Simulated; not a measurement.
# ZrNH+ (quartet): PBE, BLYP, r2SCAN, B97M-V, PBE0, B3LYP, wB97M-V, B2PLYP over vertical gaps between states, def2-QZVPP

Aim: run ZrNH+ (quartet) with these functionals over vertical gaps between states, and hold them against the top wave-function level at the same points.

Computed with an electronic-structure code, Gaussian basis. Level: def2-QZVPP, all electrons in the functionals, frozen cores in the correlation of double hybrids and RPA.

To be run: PBE, BLYP, r2SCAN, B97M-V, PBE0, B3LYP, wB97M-V, B2PLYP, at charge 1, quartet; charge 1, doublet; charge 1, sextet.

## Step 1: The geometry

The geometry is a PBE0/def2-TZVP stationary point (not a proven minimum). No spin-orbit coupling is included. Elements past krypton take def2 core potentials.

3 atoms, charge 1, spin multiplicity 4.

Atoms are counted from 1 here; the program's logs count them from 0.

Bond lengths: Zr1–N2 1.930 Å, N2–H3 1.019 Å. Angles: Zr1–N2–H3 180.0°.

No dispersion term is added; B97M-V, wB97M-V hold VV10 nonlocal correlation. B3LYP takes the VWN-RPA correlation.

The geometry shown and the zero of energy belong to the point charge 1, quartet. The yardstick, UCCSD(T), and other wave-function levels (R restricted, U unrestricted, valence and pair active spaces) come from earlier runs.

## Step 2: PBE, charge 1, quartet

The input, in.yaml:

```yaml
crystal:
  periodic: [false, false, false]
  atoms:
    - {symbol: Zr, position_ang: [0.000000, 0.000000, 1.626338]}
    - {symbol: N, position_ang: [0.000000, 0.000000, -0.303487]}
    - {symbol: H, position_ang: [0.000000, 0.000000, -1.322851]}
basis:
  gaussian: {orbitals: "def2-QZVPP.json"}
total_charge: 1
magnetization: {spin_polarized: true, initial_magnetization: 3}
hamiltonian: {xc: {name: PBE}}
output: {orbitals: {seedname: orbitals}}
```

The run is started by

```bash
$ dft run in.yaml --threads 2 --pin off --events-out ev --progress --plain --max-ram 24576MiB --backend cuda --devices 0, --max-vram 18GiB
```

What it wrote:

```text
Functional definition: PBE
  name "PBE"
  cite "Perdew, Burke & Ernzerhof, Phys. Rev. Lett. 77, 3865 (1996) doi:10.1103/PhysRevLett.77.3865"
  parent pbe
  parameter kappa = 0.804
  parameter beta = 0.06672455060314922
  exchange = pbe_x(kappa = kappa, mu = beta*pi^2/3)
  correlation = pbe_c(beta = beta)
607 factors; their error is unknown
mean field evaluation 1: about -2750.8558 eV, gradient 7.3e1 eV
mean field evaluation 2: about -2587.4202 eV, gradient 1.2e2 eV
mean field evaluation 4: about -2770.0483 eV, gradient 3.0e1 eV
mean field evaluation 8: about -2775.2589 eV, gradient 1.1e0 eV
mean field evaluation 16: about -2775.2642 eV, gradient 3.8e-4 eV
mean field evaluation 32: about -2775.2871 eV, gradient 1.3e-2 eV
mean field evaluation 64: about -2775.2871 eV, gradient 8.7e-5 eV
mean field evaluation 96: about -2775.2642 eV, gradient 1.6e-6 eV
mean field evaluation 128: about -2774.0539 eV, gradient 5.5e0 eV
mean field evaluation 160: about -2773.9498 eV, gradient 6.7e0 eV
mean field evaluation 192: about -2774.8395 eV, gradient 1.9e0 eV
mean field -2775.28710852 eV, -101.9899200810 hartree, gradient 5.1e-6 eV, S^2 3.752893; 15 other end points of the search recorded, 0 dependent functions left out
reference -2775.28715603 eV, -101.9899218270 hartree; 11, 8 occupied and 157, 160 virtual orbitals, 607 factors
Total energy: -2775.28715603 eV, -101.9899218270 hartree
```

Wall time 18 s (1 × H100 (card shared with other runs) with 2 threads of AMD EPYC 7R13, shared host); peak host memory 0.83 GiB.

From the report: ⟨S²⟩ of the determinant 3.753 (pure quartet: 3.75).

## Step 3: PBE, charge 1, doublet

Changes to in.yaml since step 2:

```diff
@@ -9,3 +9,3 @@
 total_charge: 1
-magnetization: {spin_polarized: true, initial_magnetization: 3}
+magnetization: {spin_polarized: true, initial_magnetization: 1}
 hamiltonian: {xc: {name: PBE}}
```

Same command.

What it wrote:

```text
Functional definition: PBE
  name "PBE"
  cite "Perdew, Burke & Ernzerhof, Phys. Rev. Lett. 77, 3865 (1996) doi:10.1103/PhysRevLett.77.3865"
  parent pbe
  parameter kappa = 0.804
  parameter beta = 0.06672455060314922
  exchange = pbe_x(kappa = kappa, mu = beta*pi^2/3)
  correlation = pbe_c(beta = beta)
607 factors; their error is unknown
mean field evaluation 1: about -2730.2634 eV, gradient 1.0e2 eV
mean field evaluation 2: about -2386.7900 eV, gradient 1.5e2 eV
mean field evaluation 4: about -2772.5980 eV, gradient 3.3e1 eV
mean field evaluation 8: about -2776.9756 eV, gradient 6.5e0 eV
mean field evaluation 16: about -2777.1680 eV, gradient 3.8e-2 eV
mean field evaluation 32: about -2777.1680 eV, gradient 9.5e-6 eV
mean field evaluation 64: about -2777.1406 eV, gradient 3.6e-1 eV
mean field evaluation 96: about -2775.0490 eV, gradient 1.0e1 eV
mean field -2777.16799567 eV, -102.0590414088 hartree, gradient 9.5e-6 eV, S^2 0.766099; 10 other end points of the search recorded, 0 dependent functions left out
reference -2777.16804021 eV, -102.0590430458 hartree; 10, 9 occupied and 158, 159 virtual orbitals, 607 factors
Total energy: -2777.16804021 eV, -102.0590430458 hartree
```

Run time: 5.5 s. Hardware: 1 × H100 (card shared with other runs) with 2 threads of AMD EPYC 7R13, shared host; peak host memory 0.82 GiB.

From the report: ⟨S²⟩ of the determinant 0.766 (pure doublet: 0.75).

From charge 1, quartet: -1.881 eV.

## Step 4: PBE, charge 1, sextet

Changes to in.yaml since step 3:

```diff
@@ -9,3 +9,3 @@
 total_charge: 1
-magnetization: {spin_polarized: true, initial_magnetization: 1}
+magnetization: {spin_polarized: true, initial_magnetization: 5}
 hamiltonian: {xc: {name: PBE}}
```

The command is unchanged.

What it wrote, cut to the lines that bear on the results:

```text
Functional definition: PBE
  name "PBE"
  cite "Perdew, Burke & Ernzerhof, Phys. Rev. Lett. 77, 3865 (1996) doi:10.1103/PhysRevLett.77.3865"
  parent pbe
[...]
607 factors; their error is unknown
[...]
mean field -2771.26273973 eV, -101.8420272557 hartree, gradient 1.3e-5 eV, S^2 8.755258; 18 other end points of the search recorded, 0 dependent functions left out
reference -2771.26279037 eV, -101.8420291169 hartree; 12, 7 occupied and 156, 161 virtual orbitals, 607 factors
Total energy: -2771.26279037 eV, -101.8420291169 hartree
```

Run time: 12 s. Hardware: 1 × H100 (card shared with other runs) with 2 threads of AMD EPYC 7R13, shared host; peak host memory 0.82 GiB.

From the report: ⟨S²⟩ of the determinant 8.755 (pure sextet: 8.75).

From charge 1, quartet: +4.024 eV.

## Step 5: BLYP, charge 1, quartet

Changes to in.yaml since step 4:

```diff
@@ -9,4 +9,3 @@
 total_charge: 1
-magnetization: {spin_polarized: true, initial_magnetization: 5}
-hamiltonian: {xc: {name: PBE}}
-output: {orbitals: {seedname: orbitals}}
+magnetization: {spin_polarized: true, initial_magnetization: 3}
+hamiltonian: {xc: {name: BLYP}}
```

Launched as before.

What it wrote, cut to the lines that bear on the results:

```text
Functional definition: BLYP
  name "BLYP"
  cite "Becke, Phys. Rev. A 38, 3098 (1988) doi:10.1103/PhysRevA.38.3098"
  cite "Lee, Yang & Parr, Phys. Rev. B 37, 785 (1988) doi:10.1103/PhysRevB.37.785"
[...]
607 factors; their error is unknown
[...]
mean field -2775.79581879 eV, -102.0086148384 hartree, gradient 3.4e-6 eV, S^2 3.752393; 16 other end points of the search recorded, 0 dependent functions left out
reference -2775.79608917 eV, -102.0086247750 hartree; 11, 8 occupied and 157, 160 virtual orbitals, 607 factors
Total energy: -2775.79608917 eV, -102.0086247750 hartree
```

Wall time 14 s (1 × H100 (card shared with other runs) with 2 threads of AMD EPYC 7R13, shared host); peak host memory 0.83 GiB.

From the report: ⟨S²⟩ of the determinant 3.752 (pure quartet: 3.75).

## Step 6: BLYP, charge 1, doublet

Changes to in.yaml since step 5:

```diff
@@ -9,3 +9,3 @@
 total_charge: 1
-magnetization: {spin_polarized: true, initial_magnetization: 3}
+magnetization: {spin_polarized: true, initial_magnetization: 1}
 hamiltonian: {xc: {name: BLYP}}
```

Same command.

What it wrote, cut to the lines that bear on the results:

```text
Functional definition: BLYP
  name "BLYP"
  cite "Becke, Phys. Rev. A 38, 3098 (1988) doi:10.1103/PhysRevA.38.3098"
  cite "Lee, Yang & Parr, Phys. Rev. B 37, 785 (1988) doi:10.1103/PhysRevB.37.785"
[...]
607 factors; their error is unknown
[...]
mean field -2777.65177977 eV, -102.0768201465 hartree, gradient 4.4e-6 eV, S^2 0.759644; 13 other end points of the search recorded, 0 dependent functions left out
reference -2777.65205873 eV, -102.0768303982 hartree; 10, 9 occupied and 158, 159 virtual orbitals, 607 factors
Total energy: -2777.65205873 eV, -102.0768303982 hartree
```

Wall time 9 s (1 × H100 (card shared with other runs) with 2 threads of AMD EPYC 7R13, shared host); peak host memory 0.81 GiB.

From the report: ⟨S²⟩ of the determinant 0.760 (pure doublet: 0.75).

From charge 1, quartet: -1.856 eV.

## Step 7: BLYP, charge 1, sextet

Changes to in.yaml since step 6:

```diff
@@ -9,3 +9,3 @@
 total_charge: 1
-magnetization: {spin_polarized: true, initial_magnetization: 1}
+magnetization: {spin_polarized: true, initial_magnetization: 5}
 hamiltonian: {xc: {name: BLYP}}
```

The command is unchanged.

What it wrote, cut to the lines that bear on the results:

```text
Functional definition: BLYP
  name "BLYP"
  cite "Becke, Phys. Rev. A 38, 3098 (1988) doi:10.1103/PhysRevA.38.3098"
  cite "Lee, Yang & Parr, Phys. Rev. B 37, 785 (1988) doi:10.1103/PhysRevB.37.785"
[...]
607 factors; their error is unknown
[...]
mean field -2771.59905096 eV, -101.8543864656 hartree, gradient 2.4e-5 eV, S^2 8.754691; 14 other end points of the search recorded, 0 dependent functions left out
reference -2771.59932657 eV, -101.8543965938 hartree; 12, 7 occupied and 156, 161 virtual orbitals, 607 factors
Total energy: -2771.59932657 eV, -101.8543965938 hartree
```

It took 14 s on 1 × H100 (card shared with other runs) with 2 threads of AMD EPYC 7R13, shared host; peak host memory 0.82 GiB.

From the report: ⟨S²⟩ of the determinant 8.755 (pure sextet: 8.75).

From charge 1, quartet: +4.197 eV.

## Step 8: r2SCAN, charge 1, quartet

Changes to in.yaml since step 7:

```diff
@@ -9,3 +9,3 @@
 total_charge: 1
-magnetization: {spin_polarized: true, initial_magnetization: 5}
-hamiltonian: {xc: {name: BLYP}}
+magnetization: {spin_polarized: true, initial_magnetization: 3}
+hamiltonian: {xc: {name: r2SCAN}}
```

Same command.

What it wrote, cut to the lines that bear on the results:

```text
Functional definition: r2SCAN
  name "r2SCAN"
  cite "Furness, Kaplan, Ning, Perdew & Sun, J. Phys. Chem. Lett. 11, 8208 (2020) doi:10.1021/acs.jpclett.0c02405"
  cite "Furness, Kaplan, Ning, Perdew & Sun, J. Phys. Chem. Lett. 11, 9248 (2020) doi:10.1021/acs.jpclett.0c03077"
  parent r2scan
[...]
607 factors; their error is unknown
[...]
mean field -2776.70911456 eV, -102.0421778389 hartree, gradient 4.1e-6 eV, S^2 3.756031; 16 other end points of the search recorded, 0 dependent functions left out
reference -2776.70913276 eV, -102.0421785079 hartree; 11, 8 occupied and 157, 160 virtual orbitals, 607 factors
Total energy: -2776.70913276 eV, -102.0421785079 hartree
```

It took 11 s on 1 × H100 (card shared with other runs) with 2 threads of AMD EPYC 7R13, shared host; peak host memory 0.87 GiB.

From the report: ⟨S²⟩ of the determinant 3.756 (pure quartet: 3.75).

## Step 9: r2SCAN, charge 1, doublet

Changes to in.yaml since step 8:

```diff
@@ -9,3 +9,3 @@
 total_charge: 1
-magnetization: {spin_polarized: true, initial_magnetization: 3}
+magnetization: {spin_polarized: true, initial_magnetization: 1}
 hamiltonian: {xc: {name: r2SCAN}}
```

The command is unchanged.

What it wrote, cut to the lines that bear on the results:

```text
Functional definition: r2SCAN
  name "r2SCAN"
  cite "Furness, Kaplan, Ning, Perdew & Sun, J. Phys. Chem. Lett. 11, 8208 (2020) doi:10.1021/acs.jpclett.0c02405"
  cite "Furness, Kaplan, Ning, Perdew & Sun, J. Phys. Chem. Lett. 11, 9248 (2020) doi:10.1021/acs.jpclett.0c03077"
  parent r2scan
[...]
607 factors; their error is unknown
[...]
mean field -2778.21328463 eV, -102.0974550695 hartree, gradient 2.5e-5 eV, S^2 0.801293; 11 other end points of the search recorded, 0 dependent functions left out
reference -2778.21330140 eV, -102.0974556859 hartree; 10, 9 occupied and 158, 159 virtual orbitals, 607 factors
Total energy: -2778.21330140 eV, -102.0974556859 hartree
```

Wall time 12 s (1 × H100 (card shared with other runs) with 2 threads of AMD EPYC 7R13, shared host); peak host memory 0.85 GiB.

From the report: ⟨S²⟩ of the determinant 0.801 (pure doublet: 0.75).

From charge 1, quartet: -1.504 eV.

## Step 10: r2SCAN, charge 1, sextet

Changes to in.yaml since step 9:

```diff
@@ -9,3 +9,3 @@
 total_charge: 1
-magnetization: {spin_polarized: true, initial_magnetization: 1}
+magnetization: {spin_polarized: true, initial_magnetization: 5}
 hamiltonian: {xc: {name: r2SCAN}}
```

Launched as before.

What it wrote, cut to the lines that bear on the results:

```text
Functional definition: r2SCAN
  name "r2SCAN"
  cite "Furness, Kaplan, Ning, Perdew & Sun, J. Phys. Chem. Lett. 11, 8208 (2020) doi:10.1021/acs.jpclett.0c02405"
  cite "Furness, Kaplan, Ning, Perdew & Sun, J. Phys. Chem. Lett. 11, 9248 (2020) doi:10.1021/acs.jpclett.0c03077"
  parent r2scan
[...]
607 factors; their error is unknown
[...]
mean field -2772.95630774 eV, -101.9042647323 hartree, gradient 2.6e-5 eV, S^2 8.760063; 19 other end points of the search recorded, 0 dependent functions left out
reference -2772.95632835 eV, -101.9042654897 hartree; 12, 7 occupied and 156, 161 virtual orbitals, 607 factors
Total energy: -2772.95632835 eV, -101.9042654897 hartree
```

Wall time 11 s (1 × H100 (card shared with other runs) with 2 threads of AMD EPYC 7R13, shared host); peak host memory 0.86 GiB.

From the report: ⟨S²⟩ of the determinant 8.760 (pure sextet: 8.75).

From charge 1, quartet: +3.753 eV.

## Step 11: B97M-V, charge 1, quartet

Changes to in.yaml since step 10:

```diff
@@ -9,3 +9,3 @@
 total_charge: 1
-magnetization: {spin_polarized: true, initial_magnetization: 5}
-hamiltonian: {xc: {name: r2SCAN}}
+magnetization: {spin_polarized: true, initial_magnetization: 3}
+hamiltonian: {xc: {name: B97M-V}}
```

The command is unchanged.

What it wrote, cut to the lines that bear on the results:

```text
Functional definition: B97M-V
  name "B97M-V"
  cite "Mardirossian & Head-Gordon, J. Chem. Phys. 142, 074111 (2015) doi:10.1063/1.4907719"
  cite "Becke, J. Chem. Phys. 107, 8554 (1997) doi:10.1063/1.475007"
  cite "Vydrov & Van Voorhis, J. Chem. Phys. 133, 244103 (2010) doi:10.1063/1.3521275"
  # Of w^i u^j: cxij and so on, Table III.
[...]
  gx(w, u) = cx00 + cx01*u + cx02*u^2 + (cx10 + cx11*u)*w
  gss(w, u) = css00 + css02*u^2 + css10*w + (css32*w^3 + css42*w^4)*u^2
  gos(w, u) = cos00 + cos01*u + cos03*u^3 + cos10*w + cos32*w^3*u^2
[...]
      + integral(e_c_pw_mod_opposite_spin*gos(b97_w_opposite, b97_u_opposite)) + vv10(b, c)
607 factors; their error is unknown
[...]
mean field -2776.86181704 eV, -102.0477895517 hartree, gradient 8.8e-6 eV, S^2 3.755262; 17 other end points of the search recorded, 0 dependent functions left out
reference -2776.86188431 eV, -102.0477920237 hartree; 11, 8 occupied and 157, 160 virtual orbitals, 607 factors
Total energy: -2776.86188431 eV, -102.0477920237 hartree
```

Wall time 47 s (1 × H100 (card shared with other runs) with 2 threads of AMD EPYC 7R13, shared host); peak host memory 0.96 GiB.

From the report: ⟨S²⟩ of the determinant 3.755 (pure quartet: 3.75).

## Step 12: B97M-V, charge 1, doublet

Changes to in.yaml since step 11:

```diff
@@ -9,3 +9,3 @@
 total_charge: 1
-magnetization: {spin_polarized: true, initial_magnetization: 3}
+magnetization: {spin_polarized: true, initial_magnetization: 1}
 hamiltonian: {xc: {name: B97M-V}}
```

The command is unchanged.

What it wrote, cut to the lines that bear on the results:

```text
Functional definition: B97M-V
  name "B97M-V"
  cite "Mardirossian & Head-Gordon, J. Chem. Phys. 142, 074111 (2015) doi:10.1063/1.4907719"
  cite "Becke, J. Chem. Phys. 107, 8554 (1997) doi:10.1063/1.475007"
  cite "Vydrov & Van Voorhis, J. Chem. Phys. 133, 244103 (2010) doi:10.1063/1.3521275"
  # Of w^i u^j: cxij and so on, Table III.
[...]
  gx(w, u) = cx00 + cx01*u + cx02*u^2 + (cx10 + cx11*u)*w
  gss(w, u) = css00 + css02*u^2 + css10*w + (css32*w^3 + css42*w^4)*u^2
  gos(w, u) = cos00 + cos01*u + cos03*u^3 + cos10*w + cos32*w^3*u^2
[...]
      + integral(e_c_pw_mod_opposite_spin*gos(b97_w_opposite, b97_u_opposite)) + vv10(b, c)
607 factors; their error is unknown
[...]
mean field -2778.33888509 eV, -102.1020708012 hartree, gradient 8.8e-6 eV, S^2 0.803670; 10 other end points of the search recorded, 0 dependent functions left out
reference -2778.33894816 eV, -102.1020731192 hartree; 10, 9 occupied and 158, 159 virtual orbitals, 607 factors
Total energy: -2778.33894816 eV, -102.1020731192 hartree
```

Run time: 25 s. Hardware: 1 × H100 (card shared with other runs) with 2 threads of AMD EPYC 7R13, shared host; peak host memory 0.96 GiB.

From the report: ⟨S²⟩ of the determinant 0.804 (pure doublet: 0.75).

From charge 1, quartet: -1.477 eV.

## Step 13: B97M-V, charge 1, sextet

Changes to in.yaml since step 12:

```diff
@@ -9,3 +9,3 @@
 total_charge: 1
-magnetization: {spin_polarized: true, initial_magnetization: 1}
+magnetization: {spin_polarized: true, initial_magnetization: 5}
 hamiltonian: {xc: {name: B97M-V}}
```

The command is unchanged.

What it wrote, cut to the lines that bear on the results:

```text
Functional definition: B97M-V
  name "B97M-V"
  cite "Mardirossian & Head-Gordon, J. Chem. Phys. 142, 074111 (2015) doi:10.1063/1.4907719"
  cite "Becke, J. Chem. Phys. 107, 8554 (1997) doi:10.1063/1.475007"
  cite "Vydrov & Van Voorhis, J. Chem. Phys. 133, 244103 (2010) doi:10.1063/1.3521275"
  # Of w^i u^j: cxij and so on, Table III.
[...]
  gx(w, u) = cx00 + cx01*u + cx02*u^2 + (cx10 + cx11*u)*w
  gss(w, u) = css00 + css02*u^2 + css10*w + (css32*w^3 + css42*w^4)*u^2
  gos(w, u) = cos00 + cos01*u + cos03*u^3 + cos10*w + cos32*w^3*u^2
[...]
      + integral(e_c_pw_mod_opposite_spin*gos(b97_w_opposite, b97_u_opposite)) + vv10(b, c)
607 factors; their error is unknown
[...]
mean field -2772.88926319 eV, -101.9018008903 hartree, gradient 1.9e-5 eV, S^2 8.759402; 16 other end points of the search recorded, 0 dependent functions left out
reference -2772.88933599 eV, -101.9018035656 hartree; 12, 7 occupied and 156, 161 virtual orbitals, 607 factors
Total energy: -2772.88933599 eV, -101.9018035656 hartree
```

It took 48 s on 1 × H100 (card shared with other runs) with 2 threads of AMD EPYC 7R13, shared host; peak host memory 0.96 GiB.

From the report: ⟨S²⟩ of the determinant 8.759 (pure sextet: 8.75).

From charge 1, quartet: +3.973 eV.

## Step 14: PBE0, charge 1, quartet

Changes to in.yaml since step 13:

```diff
@@ -9,3 +9,4 @@
 total_charge: 1
-magnetization: {spin_polarized: true, initial_magnetization: 5}
-hamiltonian: {xc: {name: B97M-V}}
+magnetization: {spin_polarized: true, initial_magnetization: 3}
+hamiltonian: {xc: {name: PBE0}}
+output: {orbitals: {seedname: orbitals}}
```

The command is unchanged.

What it wrote, cut to the lines that bear on the results:

```text
Functional definition: PBE0
  name "PBE0"
  cite "Adamo & Barone, J. Chem. Phys. 110, 6158 (1999) doi:10.1063/1.478522"
  cite "Perdew, Burke & Ernzerhof, Phys. Rev. Lett. 77, 3865 (1996) doi:10.1103/PhysRevLett.77.3865"
  parent pbe
[...]
671 factors; their error is unknown
[...]
mean field -2774.77140523 eV, -101.9709683345 hartree, gradient 5.1e-6 eV, S^2 3.753787; 9 other end points of the search recorded, 0 dependent functions left out
reference -2774.77144026 eV, -101.9709696218 hartree; 11, 8 occupied and 157, 160 virtual orbitals, 671 factors
Total energy: -2774.77144026 eV, -101.9709696218 hartree
```

Run time: 22 s. Hardware: 1 × H100 (card shared with other runs) with 2 threads of AMD EPYC 7R13, shared host; peak host memory 0.84 GiB.

From the report: ⟨S²⟩ of the determinant 3.754 (pure quartet: 3.75).

## Step 15: PBE0, charge 1, doublet

Changes to in.yaml since step 14:

```diff
@@ -9,3 +9,3 @@
 total_charge: 1
-magnetization: {spin_polarized: true, initial_magnetization: 3}
+magnetization: {spin_polarized: true, initial_magnetization: 1}
 hamiltonian: {xc: {name: PBE0}}
```

Launched as before.

What it wrote:

```text
Functional definition: PBE0
  name "PBE0"
  cite "Adamo & Barone, J. Chem. Phys. 110, 6158 (1999) doi:10.1063/1.478522"
  cite "Perdew, Burke & Ernzerhof, Phys. Rev. Lett. 77, 3865 (1996) doi:10.1103/PhysRevLett.77.3865"
  parent pbe
  parameter a = 0.25
  parameter kappa = 0.804
  parameter beta = 0.06672455060314922
  exchange = (1 - a)*pbe_x(kappa = kappa, mu = beta*pi^2/3) + a*exact_x
  correlation = pbe_c(beta = beta)
671 factors; their error is unknown
mean field evaluation 1: about -2738.7098 eV, gradient 9.1e1 eV
mean field evaluation 2: about -2402.6178 eV, gradient 1.7e2 eV
mean field evaluation 4: about -2774.8775 eV, gradient 1.5e1 eV
mean field evaluation 8: about -2776.0031 eV, gradient 5.4e-1 eV
mean field evaluation 16: about -2776.2764 eV, gradient 1.4e-1 eV
mean field evaluation 32: about -2776.2891 eV, gradient 6.5e-6 eV
mean field -2776.28910379 eV, -102.0267427279 hartree, gradient 6.5e-6 eV, S^2 0.802999; 3 other end points of the search recorded, 0 dependent functions left out
reference -2776.28913644 eV, -102.0267439280 hartree; 10, 9 occupied and 158, 159 virtual orbitals, 671 factors
Total energy: -2776.28913644 eV, -102.0267439280 hartree
```

It took 8 s on 1 × H100 (card shared with other runs) with 2 threads of AMD EPYC 7R13, shared host; peak host memory 0.83 GiB.

From the report: ⟨S²⟩ of the determinant 0.803 (pure doublet: 0.75).

From charge 1, quartet: -1.518 eV.

## Step 16: PBE0, charge 1, sextet

Changes to in.yaml since step 15:

```diff
@@ -9,3 +9,3 @@
 total_charge: 1
-magnetization: {spin_polarized: true, initial_magnetization: 1}
+magnetization: {spin_polarized: true, initial_magnetization: 5}
 hamiltonian: {xc: {name: PBE0}}
```

The command is unchanged.

What it wrote, cut to the lines that bear on the results:

```text
Functional definition: PBE0
  name "PBE0"
  cite "Adamo & Barone, J. Chem. Phys. 110, 6158 (1999) doi:10.1063/1.478522"
  cite "Perdew, Burke & Ernzerhof, Phys. Rev. Lett. 77, 3865 (1996) doi:10.1103/PhysRevLett.77.3865"
  parent pbe
[...]
671 factors; their error is unknown
[...]
mean field -2771.09204812 eV, -101.8357544548 hartree, gradient 1.4e-5 eV, S^2 8.757084; 9 other end points of the search recorded, 0 dependent functions left out
reference -2771.09208602 eV, -101.8357558477 hartree; 12, 7 occupied and 156, 161 virtual orbitals, 671 factors
Total energy: -2771.09208602 eV, -101.8357558477 hartree
```

Wall time 15 s (1 × H100 (card shared with other runs) with 2 threads of AMD EPYC 7R13, shared host); peak host memory 0.84 GiB.

From the report: ⟨S²⟩ of the determinant 8.757 (pure sextet: 8.75).

From charge 1, quartet: +3.679 eV.

(Continued in part 2 of 2.)
